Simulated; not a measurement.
Crystal: CuO2.

```
Cu O
1.0
     1.41261   -5.21075    0.00000
     1.41261    5.21075    0.00000
     0.00000    0.00000    4.34342
Cu O
2 4
Direct
  0.16725 0.83275 0.75000
  0.83275 0.16725 0.25000
  0.78897 0.21103 0.75000
  0.21103 0.78897 0.25000
  0.55149 0.44851 0.75000
  0.44851 0.55149 0.25000
```

The cell comes from a database or a generator and needn't be the stable form of this composition.

- Program: an electronic-structure code
- Task: relaxation of cell and atoms
- Functional: PBE
- Potentials or basis: built-in PAW
- Cutoff: 420 eV (not typed: the program's choice for these potentials)
- k mesh: 10 × 10 × 6
- Occupations: fermi-dirac, width 0.05 eV
- Spin: no spin polarisation

At the start: volume 10.66 Å³/atom.

Question: Where does the relaxation end?

Answer: It ends after 12 steps and the volume is 10.46 Å³/atom (-1.8 %); space group Cmcm (No. 63, to 0.05 Å).

The path:
```
step  energy change (eV)  largest force (eV/Å)  volume (Å³)
   1              0.0000                0.2488        63.94
   2             -0.0121                0.1653        63.47
   3             -0.0215                0.0650        62.96
   4             -0.0236                0.0716        63.20
   5             -0.0244                0.0598        63.14
   6             -0.0262                0.0068        62.96
   7             -0.0261                0.0038        62.98
   8             -0.0225                0.0040        62.98
   9             -0.0233                0.0071        62.87
  10             -0.0228                0.0071        62.87
  11             -0.0233                0.0017        62.79
  12             -0.0229                0.0017        62.79
```

Final structure:
```
Cu O
1.0
     1.39981   -5.08748    0.00000
     1.39981    5.08748    0.00000
     0.00000    0.00000    4.40839
Cu O
2 4
Direct
  0.15957 0.84043 0.75000
  0.84043 0.15957 0.25000
  0.78164 0.21836 0.75000
  0.21836 0.78164 0.25000
  0.54028 0.45972 0.75000
  0.45972 0.54028 0.25000
```

Caveat: the plane-wave basis is chosen anew once the cell has moved, so the energies of steps on either side of that aren't comparable; the pressure holds a Pulay correction of +0.8 GPa for the finite cutoff; the run has no spin polarisation.

Timing: a run of the PBE cell relaxation behind this (6 atoms in its input) took 2.1 min of wall time on 2 threads of Arm Neoverse V1, with a peak memory of 0.55 GiB. Command: `dft run input.yaml --threads 2 --pin off --max-ram 5632MiB --backend cpu --events-out ev --progress --plain --runs-dir out`. The host was shared with other jobs. The program was a development build.
